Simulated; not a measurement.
# The zirconium atom (triplet): from Hartree-Fock to the top rungs, def2-SVP, part 2 of 2

Gaussian basis; def2-SVP, core rule «outside noble gas», up to 4 orbitals frozen. Earlier steps stand in the parts before.

## 9. CASSCF and MRCISD+Q(relaxed), 4 electrons in 6 orbitals

Input file in.yaml:

```yaml
crystal:
  periodic: [false, false, false]
  atoms:
    - {symbol: Zr, position_ang: [0.000000, 0.000000, 0.000000]}
basis:
  gaussian: {orbitals: def2-SVP}
magnetization: {spin_polarized: false, initial_magnetization: 2}
correlation: {method: fic_mrcisd_q_relaxed, electrons: outside_noble_gas, active_space: {window: {electrons: 4, orbitals: 6}, shells: [{species: Zr, l: s, shell: 5}, {species: Zr, l: d, shell: 4}]}}
```

On the command line:

```sh
$ dft run in.yaml --threads 1 --pin off --events-out ev --progress --plain --max-ram 2393MiB
```

The log of the run, cut to the lines that bear on the results:

```text
Functional definition: HF
  name "HF"
  cite "Fock, Z. Phys. 61, 126 (1930) doi:10.1007/BF01340294"
  parent pbe
[...]
288 factors; integrals over basis functions are off by at most 2.2e-8 eV
[...]
mean field -1263.35398969 eV, -46.4274027890 hartree, gradient 2.3e-6 eV, S^2 2.000000; 11 other end points of the search recorded, 0 dependent functions left out
reference -1263.35398969 eV, -46.4274027890 hartree; 7, 5 occupied and 24, 26 virtual orbitals, 288 factors
state -1263.57848566 eV, -46.4356528637 hartree
contracted CI cycle   1: correlation 0.00000000 eV, 0.0000000000 hartree, residual 5.42e0 eV
contracted CI cycle   2: correlation -1.01061563 eV, -0.0371394393 hartree, residual 1.21e0 eV
contracted CI cycle   3: correlation -1.10339493 eV, -0.0405490156 hartree, residual 6.90e-1 eV
contracted CI cycle   4: correlation -1.12723992 eV, -0.0414253030 hartree, residual 3.11e-1 eV
contracted CI cycle   5: correlation -1.13135229 eV, -0.0415764299 hartree, residual 1.04e-1 eV
contracted CI cycle   6: correlation -1.13195659 eV, -0.0415986373 hartree, residual 4.31e-2 eV
contracted CI cycle   7: correlation -1.13205005 eV, -0.0416020720 hartree, residual 2.11e-2 eV
contracted CI cycle   8: correlation -1.13207050 eV, -0.0416028235 hartree, residual 8.14e-3 eV
contracted CI cycle   9: correlation -1.13207391 eV, -0.0416029489 hartree, residual 3.34e-3 eV
contracted CI cycle  10: correlation -1.13207441 eV, -0.0416029673 hartree, residual 1.30e-3 eV
contracted CI cycle  11: correlation -1.13207451 eV, -0.0416029709 hartree, residual 5.87e-4 eV
state -1263.57848566 eV, -46.4356528637 hartree; corrected -1264.79529421 eV, -46.4803697532 hartree
Total energy: -1264.79529421 eV, -46.4803697532 hartree
Checks for a lower state left out: starts, orbital_swaps
```

Run time: 0.78 s. Hardware: 1 thread of Intel Xeon Platinum 8375C at 2.90GHz, shared host.

From the report: 56 determinants; active occupations 1.93, 0.99, 0.99, 0.03, 0.03, 0.03.

## 10. CASSCF and NEVPT4(SD), 4 electrons in 6 orbitals

Input file in.yaml:

```yaml
crystal:
  periodic: [false, false, false]
  atoms:
    - {symbol: Zr, position_ang: [0.000000, 0.000000, 0.000000]}
basis:
  gaussian: {orbitals: def2-SVP}
magnetization: {spin_polarized: false, initial_magnetization: 2}
correlation: {method: fic_nevpt4_sd, electrons: outside_noble_gas, active_space: {window: {electrons: 4, orbitals: 6}, shells: [{species: Zr, l: s, shell: 5}, {species: Zr, l: d, shell: 4}]}}
```

Same command.

The log of the run, cut to the lines that bear on the results:

```text
Functional definition: HF
  name "HF"
  cite "Fock, Z. Phys. 61, 126 (1930) doi:10.1007/BF01340294"
  parent pbe
[...]
288 factors; integrals over basis functions are off by at most 2.2e-8 eV
[...]
mean field -1263.35398969 eV, -46.4274027890 hartree, gradient 2.3e-6 eV, S^2 2.000000; 11 other end points of the search recorded, 0 dependent functions left out
reference -1263.35398969 eV, -46.4274027890 hartree; 7, 5 occupied and 24, 26 virtual orbitals, 288 factors
state -1263.57848566 eV, -46.4356528637 hartree
state -1263.57848566 eV, -46.4356528637 hartree; corrected -1264.60172023 eV, -46.4732560406 hartree
Total energy: -1264.60172023 eV, -46.4732560406 hartree
Checks for a lower state left out: starts, orbital_swaps
```

Run time: 0.69 s. Hardware: 1 thread of Intel Xeon Platinum 8375C at 2.90GHz, shared host.

From the report: 56 determinants; active occupations 1.93, 0.99, 0.99, 0.03, 0.03, 0.03.

## 11. CASSCF and NEVPT2, 4 electrons in 6 orbitals

Input file in.yaml:

```yaml
crystal:
  periodic: [false, false, false]
  atoms:
    - {symbol: Zr, position_ang: [0.000000, 0.000000, 0.000000]}
basis:
  gaussian: {orbitals: def2-SVP}
magnetization: {spin_polarized: false, initial_magnetization: 2}
correlation: {method: sc_nevpt2, electrons: outside_noble_gas, active_space: {window: {electrons: 4, orbitals: 6}, shells: [{species: Zr, l: s, shell: 5}, {species: Zr, l: d, shell: 4}]}}
```

Launched as before.

The log of the run, cut to the lines that bear on the results:

```text
Functional definition: HF
  name "HF"
  cite "Fock, Z. Phys. 61, 126 (1930) doi:10.1007/BF01340294"
  parent pbe
[...]
288 factors; integrals over basis functions are off by at most 2.2e-8 eV
[...]
mean field -1263.35398969 eV, -46.4274027890 hartree, gradient 2.3e-6 eV, S^2 2.000000; 11 other end points of the search recorded, 0 dependent functions left out
reference -1263.35398969 eV, -46.4274027890 hartree; 7, 5 occupied and 24, 26 virtual orbitals, 288 factors
state -1263.57848566 eV, -46.4356528637 hartree
state -1263.57848566 eV, -46.4356528637 hartree; corrected -1264.23613667 eV, -46.4598210926 hartree
Total energy: -1264.23613667 eV, -46.4598210926 hartree
Checks for a lower state left out: starts, orbital_swaps
```

It took 0.54 s on 1 thread of Intel Xeon Platinum 8375C at 2.90GHz, shared host.

From the report: 56 determinants; active occupations 1.93, 0.99, 0.99, 0.03, 0.03, 0.03.

## 12. Natural occupations

Natural occupations of the CASSCF valence state about the gap (report; correlated orbitals 1 to 6): 1.928, 0.990, 0.990, 0.031, 0.031, 0.031. The count of effectively unpaired electrons, Σ n²(2 − n)², is 2.03; a single determinant of this spin has 2.

## 13. All levels against the top one

No level here is safe as a reference; RCCSDT(Q) serves as a yardstick only. Rows without a time come out of other runs: HF, MP2 and CCSD of CCSD(T), CCSDT of CCSDT(Q), CASSCF and MRCISD of the multireference runs.

Differences are taken before rounding.

| method | energy from the lowest RHF (meV) | from RCCSDT(Q) (meV) | time |
| --- | --- | --- | --- |
| RHF | 0.0 | +1393.9 |  |
| UHF | -116.8 | +1277.1 |  |
| RMP2 | -977.5 | +416.4 |  |
| UMP2 | -1056.4 | +337.4 |  |
| CISD | -1306.1 | +87.8 | 0.75 s |
| RCCSD | -1316.8 | +77.1 |  |
| UCCSD | -1398.6 | -4.8 |  |
| RCCSD(T) | -1363.9 | +30.0 | 1.9 s |
| UCCSD(T) | -1443.6 | -49.7 | 2.5 s |
| RCCSDT | -1392.4 | +1.5 |  |
| UCCSDT | -1470.9 | -77.0 |  |
| RCCSDT(Q) | -1393.9 | 0 | 5.5 s |
| UCCSDT(Q) | -1472.3 | -78.4 | 5.5 s |
| CASSCF valence | -224.5 | +1169.4 |  |
| NEVPT2 valence | -882.1 | +511.7 | 0.54 s |
| NEVPT4(SD) valence | -1247.7 | +146.2 | 0.69 s |
| MRCISD valence | -1342.7 | +51.2 |  |
| MRCISD+Q valence | -1424.0 | -30.1 | 0.72 s |
| MRCISD+Q(relaxed) valence | -1441.3 | -47.4 | 0.78 s |

Among the levels timed on like hardware and quicker than the yardstick, those that no quicker one beats, quickest first: NEVPT2 valence (0.54 s, +511.7 meV); NEVPT4(SD) valence (0.69 s, +146.2 meV); MRCISD+Q valence (0.72 s, -30.1 meV); RCCSD(T) (1.9 s, +30.0 meV). Runs this short are mostly start-up, so their order is noise.

## 14. Summary of results

This closing draws on all 2 parts.

```
                         quantity       value
   RCCSDT(Q) below the RHF energy  -1.3939 eV
              RMP2 from RCCSDT(Q)  +416.4 meV
              UMP2 from RCCSDT(Q)  +337.4 meV
             RCCSD from RCCSDT(Q)   +77.1 meV
          RCCSD(T) from RCCSDT(Q)   +30.0 meV
          UCCSD(T) from RCCSDT(Q)   -49.7 meV
         UCCSDT(Q) from RCCSDT(Q)   -78.4 meV
    NEVPT2 valence from RCCSDT(Q)  +511.7 meV
NEVPT4(SD) valence from RCCSDT(Q)  +146.2 meV
  MRCISD+Q valence from RCCSDT(Q)   -30.1 meV
                    T1 diagnostic       0.023
   effectively unpaired electrons        2.03
```

RCCSD(T) lands +30.0 meV from the yardstick (2.1 % of the correlation energy). CCSD(T) misses by +30.0 meV on the restricted determinant and by -49.7 meV on the unrestricted one; the two need not hold the same state or core. One determinant dominates.
